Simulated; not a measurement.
# B2W: a closer look at a trial structure, part 3 of 3

This session takes a relaxed cell of B2W and sets out to compute bands, density of states and charges, tighten the relaxation and test it by its phonons.

DFT PBE, scalar-relativistic, plane waves, PAW. The steps go on from the part before.

### Step 5. Changing settings: xc pbesol, ecutwfc left out

input.yaml

```yaml
crystal:
  lattice:
    - [3.0173592691, 0.0, 0.0]
    - [-1.5086796345, 2.6131097794, 0.0]
    - [0.0, 0.0, 14.0654361823]
  atoms:
    - { symbol: B, position: [0.3333333333, 0.6666666667, 0.9771658162] }
    - { symbol: B, position: [0.6666666667, 0.3333333333, 0.4771658162] }
    - { symbol: B, position: [0.3333333333, 0.6666666667, 0.5228341838] }
    - { symbol: B, position: [0.6666666667, 0.3333333333, 0.0228341838] }
    - { symbol: B, position: [0.3333333333, 0.6666666667, 0.75] }
    - { symbol: B, position: [0.6666666667, 0.3333333333, 0.25] }
    - { symbol: B, position: [0.0, 0.0, 0.25] }
    - { symbol: B, position: [0.0, 0.0, 0.75] }
    - { symbol: W, position: [0.3333333333, 0.6666666667, 0.1350626958] }
    - { symbol: W, position: [0.6666666667, 0.3333333333, 0.6350626958] }
    - { symbol: W, position: [0.3333333333, 0.6666666667, 0.3649373042] }
    - { symbol: W, position: [0.6666666667, 0.3333333333, 0.8649373042] }
kpoints:
  mp_grid: { grid: [12, 12, 4] }
hamiltonian:
  xc: pbesol
scf:
  occupations: { method: fermi_dirac, width: 0.15 }
output:
  forces: true
  eigenvalues: true
  stress: true
```

Command:

```
$ dft run input.yaml --threads 1 --pin off --max-ram 2560MiB --backend cpu --events-out ev --progress --plain --runs-dir out
```

What it wrote, cut to the lines that bear on the results:

```text
Warning: RAYON_NUM_THREADS=1 ignored (pool sized by the plan → 1); use --threads N
band count auto-derived: 53 (N_el = 80.0; filled up to band 40; 52 by the electrons, moments and atoms)
[...]
Pseudopotentials: kind: paw
Pseudopotential: B, paw, valence charge 3, recommended cutoff 420 eV (normal), B.paw
Pseudopotential: W, paw, valence charge 14, recommended cutoff 420 eV (normal), W.paw
Functional definition: PBEsol
[...]
Crystal: 12 atoms, lattice volume = 110.902 Å³
[...]
  atom   5  B      0.00000000     0.00000000     0.00000000
  atom   6  B      0.00000000    -0.00000000     0.00000000
  atom   7  B      0.00000000     0.00000000     0.00000000
  atom   8  B     -0.00000000    -0.00000000     0.00000000
[...]
--- Stress (GPa, compression-positive) ---
       -5.931793       0.000000       0.000000
        0.000000      -5.931793       0.000000
        0.000000       0.000000      -7.278722
  P = ⅓ Tr σ = -6.3808 GPa (-63.808 kbar)
--- Band table (eV; the first three rows and the last of 57) ---
[...]
```

It took 18 s on 1 thread of Intel Xeon Platinum 8259CL at 2.50GHz (Skylake/Cascade Lake), shared host; peak memory 0.59 GiB.

```tsv
run	ending	energy change	pressure (GPa)	gap (eV)	force (eV/Å)	cycles	time
step 4	converged	-	0.0	0.00	0.00	41	2.5 min
variant	converged	not comparable	-6.4	0.00	0.09	7	18 s
```

A change of functional puts the total energy on another scale; the pressure goes from 0.0 to -6.4 GPa and the largest force goes from 0.00 to 0.09 eV/Å. At this fixed cell a lower pressure means that this functional prefers a smaller volume than the reference.

### Step 6. Linear response at Γ

input.yaml

```yaml
crystal:
  lattice:
    - [3.0173592691, 0.0, 0.0]
    - [-1.5086796345, 2.6131097794, 0.0]
    - [0.0, 0.0, 14.0654361823]
  atoms:
    - { symbol: B, position: [0.3333333333, 0.6666666667, 0.9771658162] }
    - { symbol: B, position: [0.6666666667, 0.3333333333, 0.4771658162] }
    - { symbol: B, position: [0.3333333333, 0.6666666667, 0.5228341838] }
    - { symbol: B, position: [0.6666666667, 0.3333333333, 0.0228341838] }
    - { symbol: B, position: [0.3333333333, 0.6666666667, 0.75] }
    - { symbol: B, position: [0.6666666667, 0.3333333333, 0.25] }
    - { symbol: B, position: [0.0, 0.0, 0.25] }
    - { symbol: B, position: [0.0, 0.0, 0.75] }
    - { symbol: W, position: [0.3333333333, 0.6666666667, 0.1350626958] }
    - { symbol: W, position: [0.6666666667, 0.3333333333, 0.6350626958] }
    - { symbol: W, position: [0.3333333333, 0.6666666667, 0.3649373042] }
    - { symbol: W, position: [0.6666666667, 0.3333333333, 0.8649373042] }
basis:
  ecutwfc: 420
kpoints:
  mp_grid: { grid: [12, 12, 4] }
hamiltonian:
  xc: pbe
scf:
  occupations: { method: fermi_dirac, width: 0.15 }
output:
  eigenvalues: true
phonons:
  method: dfpt
```

Command:

```
$ dft run input.yaml --threads 1 --pin off --max-ram 2560MiB --backend cpu --events-out ev --progress --plain --runs-dir out
```

What it wrote:

```text
Warning: RAYON_NUM_THREADS=1 ignored (pool sized by the plan → 1); use --threads N
band count auto-derived: 53 (N_el = 80.0; filled up to band 40; 52 by the electrons, moments and atoms)
[... 9 set-up lines as earlier in the session ...]
Crystal: 12 atoms, lattice volume = 110.902 Å³
Basis set: ecut = 420 eV, 2123 PW (Γ), exchange–correlation on 48×48×192 points (8 copies of the dense FFT grid, shifted against one another)
Bands: 53, of which v1, the nominal top of the filled ones, is band 40 counted from 1 (39 counted from 0)
[... 1 set-up line as earlier in the session ...]
k-points: 164 of 576 (irreducible under 2 space group operations, time reversal used)
[... 8 set-up lines as earlier in the session ...]
SCF iter   1: F=—  HF=-42790.813995 eV  |F-HF|=—  |Δ(HF+E_count)|=         —  Δρ=7.19e-3  dr2=1.71e-1  ethr=1.77e-3  ⟨swp⟩=5.9  Hψ=35614  notcnv=0
preconditioner: auto → Kerker (q_TF=auto, 2.584 Å⁻¹)  [metal: Δε(μ)=0.059 eV  Ē_g=8.822 eV  σ=0.150 eV  W_gap=0.10  n_scr=40 (ndim 8)  ℏωp=24.4 eV  f_vac=0.000  D(μ)=3.17/eV (n_scr^D=10)]
SCF iter   2: F=—  HF=-42790.797770 eV  |F-HF|=—  |Δ(HF+E_count)|=   1.62e-2  Δρ=4.33e-3  dr2=7.52e-2  ethr=2.14e-4  ⟨swp⟩=1.0  Hψ=10004  notcnv=0
SCF iter   3: F=—  HF=-42790.785511 eV  |F-HF|=—  |Δ(HF+E_count)|=   1.23e-2  Δρ=6.66e-4  dr2=1.97e-3  ethr=9.40e-5  ⟨swp⟩=2.0  Hψ=11033  notcnv=0
SCF iter   4: F=—  HF=-42790.785254 eV  |F-HF|=—  |Δ(HF+E_count)|=   2.57e-4  Δρ=1.64e-4  dr2=3.71e-5  ethr=2.46e-6  ⟨swp⟩=2.0  Hψ=11826  notcnv=0
SCF iter   5: F=—  HF=-42790.785247 eV  |F-HF|=—  |Δ(HF+E_count)|=   7.00e-6  Δρ=4.07e-5  dr2=4.63e-6  ethr=4.64e-8  ⟨swp⟩=2.0  Hψ=12492  notcnv=0
SCF iter   6: F=—  HF=-42790.785247 eV  |F-HF|=—  |Δ(HF+E_count)|=   5.45e-7  Δρ=1.20e-5  dr2=1.83e-7  ethr=5.79e-9  ⟨swp⟩=2.2  Hψ=11754  notcnv=0
SCF iter   7: F=—  HF=-42790.785247 eV  |F-HF|=—  |Δ(HF+E_count)|=   2.62e-8  Δρ=1.66e-6  dr2=2.30e-9  ethr=2.29e-10  ⟨swp⟩=2.0  Hψ=12404  notcnv=0
SCF iter   8: F=—  HF=-42790.785247 eV  |F-HF|=—  |Δ(HF+E_count)|=   1.83e-9  Δρ=3.08e-7  dr2=8.17e-11  ethr=2.87e-12  ⟨swp⟩=2.0  Hψ=14278  notcnv=0
SCF iter   9: F=-42790.785247 eV  HF=-42790.785247 eV  |F-HF|=2.18e-11  |Δ(HF+E_count)|=  2.91e-11  Δρ=5.03e-8  dr2=2.53e-12  ethr=1.00e-12  ⟨swp⟩=8.1  Hψ=41087  notcnv=0
SCF 1 converged in 9 iterations: F = -42790.785247 eV  dr2 = 2.53e-12
DFPT response loops at Γ: preconditioner auto → Kerker (q_TF=auto, 2.584 Å⁻¹) (partly filled bands, converged f_vac=0.000); β = 1.00, the filter's whole step (`scf.mixing.beta` (0.50) is not read by the response loops under this deck's `scf.mixing.preconditioner`; to damp them name `kerker` or `kerker_dos`, under which they read `scf.mixing.beta`, and type it under 1.00, their step now; both keys bind the ground state too); Broyden in place of MSR1
the run's response loops start from zero, take more passes and end by a threshold: the memory limit or budget leaves too little room for the subspace of the ground state's own states beside the solves, or none could be made (phonons.method)
SCF converged after 9 iterations
Free energy (F): -42790.785247 eV
Harris-Foulkes:  -42790.785247 eV  (|F-HF|=2.18e-11)
Internal energy: -42790.542420 eV  (E = F + TS)
E sigma→0 (E₀):  -42790.663833 eV
Entropy (-TS):   -0.242827 eV (-20.236 meV/atom)
Fermi energy:    18.898477 eV
--- Per-component energies (eV) ---
  E_band       = -308.090525
  E_kinetic    = 2211.865029
  E_local      = -3173.496813  (includes V_loc(G=0)·N_el)
  E_nonlocal   = 89.475177
  E_hartree    = 1179.492939
  E_xc         = -1333.267213
  E_vxc        = -1271.635793  (∫ρ·V_xc dr)
  E_paw        = -34879.779731  (= ΣΔE_a)
  E_vpaw       = -523.283757  (= ΣTr[D̂ρ^β])
  E_aug_tail   = -0.000245  (compensation charges beyond the density's cutoff)
  E_ewald      = -6884.831562
  E_smearing   = -0.242827  (= −TS)
  E_closure    = 0.000000  (closes the sum)
  Σ components = -42790.785247   (vs F -42790.785247, Δ=0.00e0)
--- Band table (eV; the first three rows and the last of 164) ---
  k-point 0: bands = ["-55.6879", "-55.6878", "-55.6840", "-55.6839", "-20.2195", "-20.2041", "-20.0914", "-20.0754", "-19.7167", "-19.7167", "-19.7156", "-19.7156", "-19.7061", "-19.7061", "-19.7051", "-19.7051", "3.6422", "3.9294", "5.8580", "6.8115", "8.7894", "10.2662", "11.8889", "13.0206", "14.4808", "14.4808", "14.5283", "14.5283", "14.8788", "15.2673", "16.4129", "16.4129", "16.5537", "16.5537", "16.9887", "16.9887", "17.0502", "17.3994", "17.4790", "17.4790", "18.2078", "18.2078", "19.3201", "19.3201", "19.6340", "19.6340", "19.7373", "19.7373", "21.3455", "21.3455", "22.4926", "22.4926", "23.1188"]
  k-point 1: bands = ["-55.6879", "-55.6878", "-55.6840", "-55.6839", "-20.2175", "-20.2066", "-20.0888", "-20.0776", "-19.7165", "-19.7165", "-19.7158", "-19.7158", "-19.7060", "-19.7060", "-19.7052", "-19.7052", "3.6773", "3.8782", "5.9807", "6.6376", "9.0098", "10.0105", "12.1120", "12.8811", "14.4878", "14.4878", "14.5214", "14.5214", "14.9434", "15.2147", "16.4180", "16.4180", "16.5087", "16.5087", "17.0813", "17.0813", "17.1024", "17.3484", "17.4221", "17.4221", "18.2991", "18.2991", "18.9872", "18.9872", "19.7966", "19.7966", "19.8388", "19.8388", "21.4714", "21.4714", "22.2877", "22.2877", "23.2364"]
  k-point 2: bands = ["-55.6879", "-55.6879", "-55.6839", "-55.6839", "-20.2123", "-20.2123", "-20.0829", "-20.0829", "-19.7162", "-19.7162", "-19.7162", "-19.7162", "-19.7056", "-19.7056", "-19.7056", "-19.7056", "3.7700", "3.7700", "6.2874", "6.2874", "9.4978", "9.4978", "12.5296", "12.5296", "14.5048", "14.5048", "14.5048", "14.5048", "15.0846", "15.0846", "16.4468", "16.4468", "16.4468", "16.4468", "17.2260", "17.2260", "17.2648", "17.2648", "17.2648", "17.2648", "18.5770", "18.5770", "18.5770", "18.5770", "19.8924", "19.8924", "19.8924", "19.8924", "21.8459", "21.8459", "21.8459", "21.8459", "23.5091"]
  k-point 163: bands = ["-55.6527", "-55.6527", "-55.6489", "-55.6489", "-20.1677", "-20.1677", "-20.1498", "-20.1498", "-20.1086", "-20.1086", "-19.9933", "-19.9933", "-19.9566", "-19.9566", "-19.9416", "-19.9416", "6.6930", "6.6930", "8.7529", "8.7529", "9.5060", "9.5060", "11.0123", "11.0123", "11.8139", "11.8139", "12.7940", "12.7940", "13.2467", "13.2467", "14.0925", "14.0925", "14.6368", "14.6368", "15.3206", "15.3206", "16.3879", "16.3879", "18.4087", "18.4087", "19.2011", "19.2011", "21.5460", "21.5460", "22.0341", "22.0341", "22.1207", "22.1207", "22.9021", "22.9021", "24.4354", "24.4354", "24.7483"]
--- Phonons (Γ-DFPT): 8 representative perturbations + reference, on 164 of 576 k-points (Σ response iterations 61) ---
  k mesh reduced under 2 symmetry operations, with k and −k counted as one. Each operation leaves every solved perturbation unchanged. A smaller set is not used because it would not reduce the number of displacements times k-points to solve
  ASR residual: 8.841e-4 → 0.000e0 eV/Å²; symmetrization residual: 5.665e-6 eV/Å²
  ASR residual per site (eV/Å²): 2.52e-5 2.52e-5 2.52e-5 2.52e-5 3.08e-5 3.08e-5 6.29e-5 6.29e-5 8.84e-4 8.84e-4 8.84e-4 8.84e-4
  Γ frequencies (cm⁻¹): 0.00 0.00 0.00 90.88 90.88 91.15 91.15 130.18 130.18 132.37 168.69 202.65 378.78 378.78 382.30 382.30 427.33 427.33 432.34 432.34 486.50 514.48 524.55 536.44 609.72 609.72 619.07 619.61 619.61 660.03 703.65 704.82 884.20 884.20 894.15 894.15
  non-analytic LO–TO correction: not included (Born effective charges unavailable; polar crystals: no LO–TO splitting at Γ)
```

Wall time 25 min (1 thread of Intel Xeon Platinum 8259CL at 2.50GHz (Skylake/Cascade Lake), shared host); peak memory 2.5 GiB.

The optical modes at Γ, the three translations left out (i: imaginary):

```tsv
cm⁻¹	meV	modes
91	11.3	2
91	11.3	2
130	16.1	2
132	16.4	1
169	20.9	1
203	25.1	1
379	47.0	2
382	47.4	2
427	53.0	2
432	53.6	2
486	60.3	1
514	63.8	1
525	65.0	1
536	66.5	1
610	75.6	2
619	76.8	1
620	76.8	2
660	81.8	1
704	87.2	1
705	87.4	1
884	109.6	2
894	110.9	2
```

### Step 7. Outcome

This closing draws on all 3 parts.

```
                 quantity                 value
                      gap          none (metal)
states at the Fermi level  3.07 per eV per cell
       optical modes at Γ        91 to 894 cm⁻¹
```

**Reading.** It comes out metallic. Of the projected weight within 0.25 eV of the Fermi level, the largest part is W 5d (80 %). All optical modes at Γ are real, so no distortion that keeps the cell lowers the energy to second order; that says nothing of other wave vectors. These runs have no spin-orbit coupling; with W it would split and shift bands. In a metal such response values depend on mesh and smearing, which were not converged here.
